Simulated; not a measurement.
# ZrO2: a point defect seen from the nuclei (As on an O site)

Aim: the field gradients at and around a point defect: As on an O site in ZrO2, cell charge -1. The cell is a supercell built from a computed entry of the Materials Project. Planned: a single point, then a relaxation, then a check of chi_scale with grid with n_extra_bands.

Program: an electronic-structure code. Level of theory: DFT, PBE, plane-wave PAW, default files, scalar-relativistic, as far as a step names no other. These are calculated values, not measurements.

## (1) The system as given

The structure is cubic, space group F-43m (No. 216). Conventional cell: a = 10.180 Å, b = 10.180 Å, c = 10.180 Å, α = 90.00°, β = 90.00°, γ = 90.00°. Zr (site symmetry 3m) is surrounded by 7 O at 2.20 Å and 1 As at 2.20 Å. Zr (site symmetry 3m) has 8 O at 2.20 Å as nearest neighbours. Around As (site symmetry -43m) lie 4 Zr at 2.20 Å. Around O (site symmetry 2mm) lie 4 Zr at 2.20 Å. O (site symmetry -43m) has 4 Zr at 2.20 Å as nearest neighbours.

Coordinates:

```
CELL_PARAMETERS angstrom
0.00000 5.09015 5.09015
5.09015 0.00000 5.09015
5.09015 5.09015 0.00000
ATOMIC_POSITIONS crystal
Zr 0.00000 0.00000 0.00000
Zr 0.00000 0.00000 0.50000
Zr 0.00000 0.50000 0.00000
Zr 0.00000 0.50000 0.50000
Zr 0.50000 0.00000 0.00000
Zr 0.50000 0.00000 0.50000
Zr 0.50000 0.50000 0.00000
Zr 0.50000 0.50000 0.50000
As 0.12500 0.12500 0.12500
O 0.12500 0.12500 0.62500
O 0.12500 0.62500 0.12500
O 0.12500 0.62500 0.62500
O 0.62500 0.12500 0.12500
O 0.62500 0.12500 0.62500
O 0.62500 0.62500 0.12500
O 0.62500 0.62500 0.62500
O 0.37500 0.37500 0.37500
O 0.37500 0.37500 0.87500
O 0.37500 0.87500 0.37500
O 0.37500 0.87500 0.87500
O 0.87500 0.37500 0.37500
O 0.87500 0.37500 0.87500
O 0.87500 0.87500 0.37500
O 0.87500 0.87500 0.87500
```

Atom 9 of the input is the impurity.

## (2) Single point at the given positions

The input, input.yaml:

```yaml
crystal:
  lattice:
    - [0.0, 5.0901454116, 5.0901454116]
    - [5.0901454116, 0.0, 5.0901454116]
    - [5.0901454116, 5.0901454116, 0.0]
  atoms:
    - { symbol: Zr, position: [0.0, 0.0, 0.0] }
    - { symbol: Zr, position: [0.0, 0.0, 0.5] }
    - { symbol: Zr, position: [0.0, 0.5, 0.0] }
    - { symbol: Zr, position: [0.0, 0.5, 0.5] }
    - { symbol: Zr, position: [0.5, 0.0, 0.0] }
    - { symbol: Zr, position: [0.5, 0.0, 0.5] }
    - { symbol: Zr, position: [0.5, 0.5, 0.0] }
    - { symbol: Zr, position: [0.5, 0.5, 0.5] }
    - { symbol: As, position: [0.125, 0.125, 0.125] }
    - { symbol: O, position: [0.125, 0.125, 0.625] }
    - { symbol: O, position: [0.125, 0.625, 0.125] }
    - { symbol: O, position: [0.125, 0.625, 0.625] }
    - { symbol: O, position: [0.625, 0.125, 0.125] }
    - { symbol: O, position: [0.625, 0.125, 0.625] }
    - { symbol: O, position: [0.625, 0.625, 0.125] }
    - { symbol: O, position: [0.625, 0.625, 0.625] }
    - { symbol: O, position: [0.375, 0.375, 0.375] }
    - { symbol: O, position: [0.375, 0.375, 0.875] }
    - { symbol: O, position: [0.375, 0.875, 0.375] }
    - { symbol: O, position: [0.375, 0.875, 0.875] }
    - { symbol: O, position: [0.875, 0.375, 0.375] }
    - { symbol: O, position: [0.875, 0.375, 0.875] }
    - { symbol: O, position: [0.875, 0.875, 0.375] }
    - { symbol: O, position: [0.875, 0.875, 0.875] }
total_charge: -1
kpoints:
  mp_grid: { grid: [3, 3, 3] }
scf:
  occupations: { method: fermi_dirac, width: 0.01 }
hamiltonian:
  xc: pbe
  pseudopotentials: { kind: paw }
output:
  forces: true
  stress: true
  populations: true
  efg:
    quadrupole_moments_barn: { Zr: -0.176, As: 0.311, O: -0.02558 }
    contact_densities: true
  write_density: true
  write_potential: true
  elf: true
  volumetric_format: npy
```

Launch:

```
$ dft run input.yaml --threads 1 --pin off --max-ram 2560MiB --backend cpu --events-out ev --progress --plain --runs-dir out
```

Log:

```text
Warning: RAYON_NUM_THREADS=1 ignored (pool sized by the plan → 1); use --threads N
Zr: output.efg is read without spin–orbit coupling, which moves field gradients at and beside such atoms by some per cent and up to a factor of two; PAW files take it under magnetization.noncollinear and magnetization.spin_orbit
Engine: dft, x86_64-unknown-linux-gnu
Pseudopotentials: kind: paw
Pseudopotential: Zr, paw, valence charge 12, recommended cutoff 420 eV (normal), Zr.paw
Pseudopotential: As, paw, valence charge 15, recommended cutoff 420 eV (normal), As.paw
Pseudopotential: O, paw, valence charge 6, recommended cutoff 420 eV (normal), O.paw
Functional definition: PBE
  parameter kappa = 0.804
  parameter beta = 0.06672455060314922
  exchange = pbe_x(kappa = kappa, mu = beta*pi^2/3)
  correlation = pbe_c(beta = beta)
Crystal: 24 atoms, lattice volume = 263.767 Å³
Basis set: ecut = 420 eV, 5065 PW (Γ), exchange–correlation on 100×100×100 points (8 copies of the dense FFT grid, shifted against one another)
Bands: 125, of which v1, the nominal top of the filled ones, is band 101 counted from 1 (100 counted from 0)
Symmetry: 24 space group operations
Space group: F-43m (ITA 216), of the structure as read, at distance tolerance 6.4e-5 Å
k-points: 4 of 27 (time reversal used)
Non-local potential: Zr, projectors of the file, l = 0: 3, l = 1: 2, l = 2: 2, l = 3: 2
Non-local potential: As, projectors of the file, l = 0: 2, l = 1: 2, l = 2: 3, l = 3: 1
Non-local potential: O, projectors of the file, l = 0: 2, l = 1: 2, l = 2: 1
PAW form: soft (Blöchl's): semilocal exchange-correlation on the pseudo side does not see the compensation charge
PAW one-centre angular grid: Zr, 590 points (default); XC on 64 Gauss nodes
PAW one-centre angular grid: As, 590 points (default); XC on 64 Gauss nodes
PAW one-centre angular grid: O, 110 points (default); XC on 64 Gauss nodes
Initial density: superposition of atomic densities (neutral atoms scaled as one to the charged cell's electrons: chi_scale 0, normalization atom), corrected by the library's trained network
Initial wavefunctions: pseudopotential atomic-orbital guess
Functional: x = pbe(κ = 0.804, μ = 0.2195149727645171), c = pbe(β = 0.06672455060314922)
SCF iter   1: F=—  HF=-46852.605074 eV  |F-HF|=—  |Δ(HF+E_count)|=         —  Δρ=1.02e-2  dr2=3.50e-1  ethr=1.77e-3  ⟨swp⟩=5.8  Hψ=1840  notcnv=0  defer=21
preconditioner: auto → Resta (q_TF=auto, 2.610 Å⁻¹)  ε∞=4.4  [insulator: Δε(μ)=2.107 eV  Ē_g=16.440 eV  σ=0.010 eV  W_gap=1.00  n_scr=64 (ndim 8)  ℏωp=30.3 eV  f_vac=0.022  D(μ)=0.00/eV (n_scr^D=0)  ε∞_Penn≈4.4]
SCF iter   2: F=—  HF=-46852.518909 eV  |F-HF|=—  |Δ(HF+E_count)|=   8.62e-2  Δρ=4.89e-3  dr2=5.84e-2  ethr=1.73e-4  ⟨swp⟩=2.5  Hψ=820  notcnv=0  defer=66
SCF iter   3: F=—  HF=-46852.505151 eV  |F-HF|=—  |Δ(HF+E_count)|=   1.38e-2  Δρ=2.06e-3  dr2=1.44e-2  ethr=2.89e-5  ⟨swp⟩=3.5  Hψ=825  notcnv=0  defer=66
SCF iter   4: F=—  HF=-46852.502663 eV  |F-HF|=—  |Δ(HF+E_count)|=   2.49e-3  Δρ=6.44e-4  dr2=9.92e-4  ethr=7.15e-6  ⟨swp⟩=2.8  Hψ=681  notcnv=0  defer=66
SCF iter   5: F=—  HF=-46852.502821 eV  |F-HF|=—  |Δ(HF+E_count)|=   1.58e-4  Δρ=3.86e-4  dr2=3.18e-4  ethr=4.91e-7  ⟨swp⟩=2.0  Hψ=828  notcnv=0  defer=66
SCF iter   6: F=—  HF=-46852.502769 eV  |F-HF|=—  |Δ(HF+E_count)|=   5.16e-5  Δρ=8.12e-5  dr2=1.79e-5  ethr=1.58e-7  ⟨swp⟩=2.0  Hψ=690  notcnv=0  defer=66
SCF iter   7: F=—  HF=-46852.503255 eV  |F-HF|=—  |Δ(HF+E_count)|=   4.86e-4  Δρ=3.92e-5  dr2=3.84e-6  ethr=8.88e-9  ⟨swp⟩=2.0  Hψ=872  notcnv=0  defer=66
SCF iter   8: F=—  HF=-46852.503256 eV  |F-HF|=—  |Δ(HF+E_count)|=   1.38e-6  Δρ=1.99e-5  dr2=9.67e-7  ethr=1.90e-9  ⟨swp⟩=2.0  Hψ=806  notcnv=0  defer=66
SCF iter   9: F=-46852.503256 eV  HF=-46852.503256 eV  |F-HF|=5.87e-8  |Δ(HF+E_count)|=   1.96e-7  Δρ=4.04e-6  dr2=4.85e-8  ethr=4.95e-11  ⟨swp⟩=13.8  Hψ=3791  notcnv=0
SCF 1 converged in 9 iterations: F = -46852.503256 eV  dr2 = 4.85e-8
SCF converged after 9 iterations
Free energy (F): -46852.503256 eV
Harris-Foulkes:  -46852.503256 eV  (|F-HF|=5.87e-8)
Internal energy: -46852.503256 eV  (E = F + TS)
E sigma→0 (E₀):  -46852.503256 eV
Fermi energy:    15.115805 eV
--- Per-component energies (eV) ---
  E_band       = -515.144517
  E_kinetic    = 5496.256237
  E_local      = -10481.058855  (includes V_loc(G=0)·N_el)
  E_nonlocal   = 658.704718
  E_hartree    = 3911.393612
  E_xc         = -2526.533871
  E_vxc        = -3081.471688  (∫ρ·V_xc dr)
  E_paw        = -27829.211865  (= ΣΔE_a)
  E_vpaw       = -930.411357  (= ΣTr[D̂ρ^β])
  E_aug_tail   = 0.037794  (compensation charges beyond the density's cutoff)
  E_ewald      = -16082.091027
  E_smearing   = -0.000000  (= −TS)
  E_closure    = -0.000000  (closes the sum)
  E_deformation_potential = -22.556371  (in the stress; not in F)
  Σ components = -46852.503256   (vs F -46852.503256, Δ=0.00e0)
--- Forces (eV/Å), atoms counted from 1 ---
  atom   1  Zr    -3.70465297    -3.70465297    -3.70465297
  atom   2  Zr     3.70465297     3.70465297    -3.70465297
  atom   3  Zr     3.70465297    -3.70465297     3.70465297
  atom   4  Zr     0.00497198    -0.00497198    -0.00497198
  atom   5  Zr    -3.70465297     3.70465297     3.70465297
  atom   6  Zr    -0.00497198     0.00497198    -0.00497198
  atom   7  Zr    -0.00497198    -0.00497198     0.00497198
  atom   8  Zr     0.00497198     0.00497198     0.00497198
  atom   9  As    -0.00000000     0.00000000     0.00000000
  atom  10  O     -0.00000000     0.00000000     0.36677879
  atom  11  O     -0.00000000     0.36677879     0.00000000
  atom  12  O     -0.36677879     0.00000000    -0.00000000
  atom  13  O      0.36677879     0.00000000    -0.00000000
  atom  14  O     -0.00000000    -0.36677879    -0.00000000
  atom  15  O     -0.00000000    -0.00000000    -0.36677879
  atom  16  O     -0.00000000     0.00000000     0.00000000
  atom  17  O      0.00000000    -0.00000000    -0.00000000
  atom  18  O      0.00000000    -0.00000000     1.74037989
  atom  19  O      0.00000000     1.74037989     0.00000000
  atom  20  O     -1.74037989    -0.00000000    -0.00000000
  atom  21  O      1.74037989    -0.00000000    -0.00000000
  atom  22  O      0.00000000    -1.74037989     0.00000000
  atom  23  O      0.00000000     0.00000000    -1.74037989
  atom  24  O     -0.00000000     0.00000000     0.00000000
  max |Σ_I F_I| component: 1.55e-15 eV/Å
--- Stress (GPa, compression-positive) ---
       20.579380      -0.000000      -0.000000
       -0.000000      20.579380       0.000000
       -0.000000       0.000000      20.579380
  P = ⅓ Tr σ = 20.5794 GPa (205.794 kbar)
--- PAW observables at the nuclei: V_zz in 10²¹ V/m², potentials from the cell's mean, atoms counted from 1 ---
  atom   1  Zr V_zz =    -4.905023   η = 0.0000   by run symmetry: allowed   C_q = +20.8741 MHz
            electrostatic potential = -5928.236062 V   contact ρ = 490525.190983 e/Å³
  atom   2  Zr V_zz =    -4.905023   η = 0.0000   by run symmetry: allowed   C_q = +20.8741 MHz
            electrostatic potential = -5928.236062 V   contact ρ = 490525.190983 e/Å³
  atom   3  Zr V_zz =    -4.905023   η = 0.0000   by run symmetry: allowed   C_q = +20.8741 MHz
            electrostatic potential = -5928.236062 V   contact ρ = 490525.190983 e/Å³
  atom   4  Zr V_zz =    +0.573747   η = 0.0000   by run symmetry: allowed   C_q = -2.4417 MHz
            electrostatic potential = -5927.205261 V   contact ρ = 490526.678396 e/Å³
  atom   5  Zr V_zz =    -4.905023   η = 0.0000   by run symmetry: allowed   C_q = +20.8741 MHz
            electrostatic potential = -5928.236062 V   contact ρ = 490525.190983 e/Å³
  atom   6  Zr V_zz =    +0.573747   η = 0.0000   by run symmetry: allowed   C_q = -2.4417 MHz
            electrostatic potential = -5927.205261 V   contact ρ = 490526.678396 e/Å³
  atom   7  Zr V_zz =    +0.573747   η = 0.0000   by run symmetry: allowed   C_q = -2.4417 MHz
            electrostatic potential = -5927.205261 V   contact ρ = 490526.678396 e/Å³
  atom   8  Zr V_zz =    +0.573747   η = 0.0000   by run symmetry: allowed   C_q = -2.4417 MHz
            electrostatic potential = -5927.205261 V   contact ρ = 490526.678396 e/Å³
  atom   9  As V_zz =    -0.000000   η = 0.0000   by run symmetry: forbidden   C_q = -0.0000 MHz
            electrostatic potential = -4522.660788 V   contact ρ = 235507.017481 e/Å³
  atom  10  O  V_zz =    +0.223887   η = 0.0598   by run symmetry: allowed   C_q = -0.1385 MHz
            electrostatic potential = -629.965399 V   contact ρ = 2156.621700 e/Å³
  atom  11  O  V_zz =    +0.223887   η = 0.0598   by run symmetry: allowed   C_q = -0.1385 MHz
            electrostatic potential = -629.965399 V   contact ρ = 2156.621700 e/Å³
  atom  12  O  V_zz =    +0.223887   η = 0.0598   by run symmetry: allowed   C_q = -0.1385 MHz
            electrostatic potential = -629.965399 V   contact ρ = 2156.621700 e/Å³
  atom  13  O  V_zz =    +0.223887   η = 0.0598   by run symmetry: allowed   C_q = -0.1385 MHz
            electrostatic potential = -629.965399 V   contact ρ = 2156.621700 e/Å³
  atom  14  O  V_zz =    +0.223887   η = 0.0598   by run symmetry: allowed   C_q = -0.1385 MHz
            electrostatic potential = -629.965399 V   contact ρ = 2156.621700 e/Å³
  atom  15  O  V_zz =    +0.223887   η = 0.0598   by run symmetry: allowed   C_q = -0.1385 MHz
            electrostatic potential = -629.965399 V   contact ρ = 2156.621700 e/Å³
  atom  16  O  V_zz =    -0.000000   η = 0.0000   by run symmetry: forbidden   C_q = +0.0000 MHz
            electrostatic potential = -629.774639 V   contact ρ = 2156.662845 e/Å³
  atom  17  O  V_zz =    -0.000000   η = 0.0000   by run symmetry: forbidden   C_q = +0.0000 MHz
            electrostatic potential = -629.784397 V   contact ρ = 2156.616135 e/Å³
  atom  18  O  V_zz =    +0.268543   η = 0.2650   by run symmetry: allowed   C_q = -0.1661 MHz
            electrostatic potential = -629.980885 V   contact ρ = 2156.871381 e/Å³
  atom  19  O  V_zz =    +0.268543   η = 0.2650   by run symmetry: allowed   C_q = -0.1661 MHz
            electrostatic potential = -629.980885 V   contact ρ = 2156.871381 e/Å³
  atom  20  O  V_zz =    +0.268543   η = 0.2650   by run symmetry: allowed   C_q = -0.1661 MHz
            electrostatic potential = -629.980885 V   contact ρ = 2156.871381 e/Å³
  atom  21  O  V_zz =    +0.268543   η = 0.2650   by run symmetry: allowed   C_q = -0.1661 MHz
            electrostatic potential = -629.980885 V   contact ρ = 2156.871381 e/Å³
  atom  22  O  V_zz =    +0.268543   η = 0.2650   by run symmetry: allowed   C_q = -0.1661 MHz
            electrostatic potential = -629.980885 V   contact ρ = 2156.871381 e/Å³
  atom  23  O  V_zz =    +0.268543   η = 0.2650   by run symmetry: allowed   C_q = -0.1661 MHz
            electrostatic potential = -629.980885 V   contact ρ = 2156.871381 e/Å³
  atom  24  O  V_zz =    +0.000000   η = 0.0000   by run symmetry: forbidden   C_q = -0.0000 MHz
            electrostatic potential = -630.421398 V   contact ρ = 2157.461455 e/Å³
--- Band table (eV) ---
  k-point 0: bands = ["-35.2842", "-35.2519", "-35.2519", "-35.2519", "-34.6539", "-34.6197", "-34.6197", "-34.6197", "-20.0848", "-20.0848", "-20.0848", "-20.0114", "-20.0114", "-13.8618", "-13.6967", "-13.6967", "-13.6640", "-13.6640", "-13.6640", "-13.5597", "-13.2548", "-13.2548", "-13.2548", "-13.2117", "-13.2117", "-13.2117", "-12.9611", "-12.9611", "-12.9611", "-12.7982", "-12.7982", "-12.6766", "-12.6766", "-12.6766", "-12.6513", "-12.6513", "-12.6513", "-5.3450", "-4.4256", "-4.4256", "-4.4256", "-4.3545", "-4.0365", "-4.0365", "-3.4384", "-3.3423", "-3.2186", "-3.2186", "-3.1435", "-3.1435", "-3.1435", "-2.8772", "3.8412", "6.8137", "6.8137", "6.8137", "7.5903", "7.5903", "7.5903", "8.4921", "8.4921", "8.6319", "8.6319", "8.6319", "8.7028", "8.7028", "8.7028", "9.6937", "9.6937", "9.6937", "9.6984", "9.6984", "9.6984", "10.3251", "10.3251", "10.3251", "10.3557", "10.4738", "10.4738", "10.4738", "10.7984", "11.1132", "11.1132", "11.2007", "11.2007", "11.2007", "11.2760", "11.2760", "11.2760", "11.3401", "11.3401", "11.3401", "11.8638", "11.8638", "11.8638", "12.5548", "12.5548", "12.5548", "14.1339", "14.1339", "14.1339", "16.0936", "16.0936", "16.6508", "16.6508", "16.6508", "16.7571", "16.7571", "16.7571", "16.8336", "16.8336", "16.8336", "16.8587", "16.8587", "17.5528", "17.5528", "17.5528", "18.6775", "18.6989", "18.6989", "18.9543", "18.9543", "18.9543", "19.0932", "20.1848"]
[... 3 lines left out ...]
--- Löwdin populations: 24 sites ---
  site symbol       q [e]
     0     Zr     10.8430
     1     Zr     10.8430
     2     Zr     10.8430
     3     Zr     10.5713
     4     Zr     10.8430
     5     Zr     10.5713
     6     Zr     10.5713
     7     Zr     10.5713
     8     As     14.9908
     9      O      6.7010
    10      O      6.7010
    11      O      6.7010
    12      O      6.7010
    13      O      6.7010
    14      O      6.7010
    15      O      6.6977
    16      O      6.7016
    17      O      6.6994
    18      O      6.6994
    19      O      6.6994
    20      O      6.6994
    21      O      6.6994
    22      O      6.6994
    23      O      6.6968
  spilling = 0.004227 (of n_electrons = 202.000000)
```

Run time: 13 s. Hardware: 1 thread of an x86-64 CPU, shared host; peak memory 0.68 GiB.

The run ends with gap on the mesh 1.96 eV, largest force 6.417 eV/Å, pressure 20.6 GPa.

The printed gradients, by site:

```
site              atoms  distance from the defect (Å)  V_zz (10²¹ V/m²)     η     C_Q (MHz)
  As                  9                          0.00              0.00     –      0 (⁷⁵As)
 Zr1         1, 2, 3, 5                          2.20             -4.91  0.00   20.9 (⁹¹Zr)
 O18  18, 19, 20, 21, …                          2.55              0.27  0.27  -0.166 (¹⁷O)
 O10  10, 11, 12, 13, …                          3.60              0.22  0.06  -0.138 (¹⁷O)
 Zr4         4, 6, 7, 8                          4.22              0.57  0.00  -2.44 (⁹¹Zr)
 O17                 17                          4.41              0.00     –       0 (¹⁷O)
 O24                 24                          4.41              0.00     –       0 (¹⁷O)
 O16                 16                          5.09              0.00     –       0 (¹⁷O)
```

Conventions: |V_zz| ≥ |V_yy| ≥ |V_xx|, η = (V_xx − V_yy)/V_zz, C_Q = eQV_zz/h. Nuclear quadrupole moments: year-2017 set (Pyykkö).

Direction of the V_zz axis (Cartesian unit vector):

```csv
site,atom,x,y,z
Zr1,1,0.58,0.58,0.58
Zr4,4,-0.58,0.58,0.58
O10,10,-0.71,0.71,0.00
O18,18,0.00,0.00,1.00
```

Density in a lattice plane of the grid's cell (edges 7.20 and 7.20 Å, at 0.125 of the third edge), which holds As and O.

Values in e/Å³, 12 rows by 12 columns:
```
 1.57  0.40  0.25  0.27  0.24  0.87  1.58  0.34  0.11  0.11  0.13  0.86
 0.40  0.27  0.10  0.09  0.09  0.14  0.40  0.26  0.08  0.06  0.06  0.13
 0.52  0.86  0.25  0.07  0.07  0.12  0.52  0.86  0.25  0.07  0.06  0.11
 0.78  5.66  2.79  0.25  0.08  0.11  0.78  5.66  2.79  0.25  0.08  0.11
 0.35  2.87  5.65  0.87  0.26  0.33  0.36  2.87  5.66  0.86  0.26  0.34
 1.02  0.35  0.78  0.53  0.40  1.55  1.00  0.36  0.78  0.52  0.40  1.58
 1.56  0.36  0.12  0.12  0.13  0.84  1.55  0.33  0.11  0.12  0.14  0.87
 0.60  0.43  0.14  0.07  0.06  0.13  0.40  0.26  0.08  0.07  0.09  0.24
 0.81  1.22  0.49  0.15  0.07  0.12  0.53  0.87  0.25  0.07  0.09  0.27
 1.13 16.58  5.53  0.49  0.14  0.12  0.78  5.65  2.79  0.25  0.10  0.25
 0.64  5.58 16.58  1.22  0.43  0.36  0.35  2.87  5.66  0.86  0.27  0.40
 1.08  0.64  1.13  0.81  0.60  1.56  1.02  0.35  0.78  0.52  0.40  1.57
```
Columns run along the first of these edges and rows up along the second, over one cell in 12 and 12 even steps from the bottom left corner. Atoms in the plane (fractional): As at (0.12, 0.12), O at (0.13, 0.62), O at (0.62, 0.12), O at (0.62, 0.62).

ELF in the same plane.

Ten even steps from ' ' (0.03) to '@' (0.82):
```
##==::++%%%%%%**::--##%%%%++....--==--..  --%%%%
##++....--++++==....--**##++::              ==**
--::..    ......      ..--::..                ..
..::....              ....::....              ..
##%%@@##==..        ..==##%%@@##==..        ..==
@@@@@@@@@@**..      ..++@@@@@@@@@@**..      ..++
%%@@##++%%@@**..      --%%@@##++%%@@++..      --
==@@@@++##@@%%::      ..==@@@@++##@@%%::    ....
..==@@@@@@@@@@--..--++--..==@@@@@@@@@@--..--++--
++::::##@@@@##::..++%%##++::::##@@@@##::..++%%%%
##==....--==--..  --##%%%%==....--==--..  --##%%
**==..              --**##++..              --++
----....              ..--::..              ..::
++++++++==::          ..::::....          ::==++
%%%%%%%%%%**--..    ..==##@@@@##==..    ..--**%%
%%**==++##%%##--    ..++@@@@@@@@@@**..    ::**%%
%%++..::--##%%++..    --%%@@##++%%@@++..    --##
####--::..++%%**::..  ..==@@@@++##@@%%::    ..==
==**##++==**%%**::--==--..==@@@@@@@@@@--..--==--
==--**%%%%%%%%**::==####++::::##@@@@##::..++%%##
```
Columns run along the first of these edges and rows up along the second, over one cell in 24 and 20 even steps from the bottom left corner. Atoms in the plane (fractional): As at (0.12, 0.12), O at (0.13, 0.62), O at (0.62, 0.12), O at (0.62, 0.62).

Both are smooth fields of the valence electrons: close to the nuclei they are not physical.

The highest ELF values outside the cores: 0.83 in the shell around O, 0.6 Å from O; 0.76 beside As, off the lines to its neighbours, 1.2 Å from As.

[end of part 1 of 3]
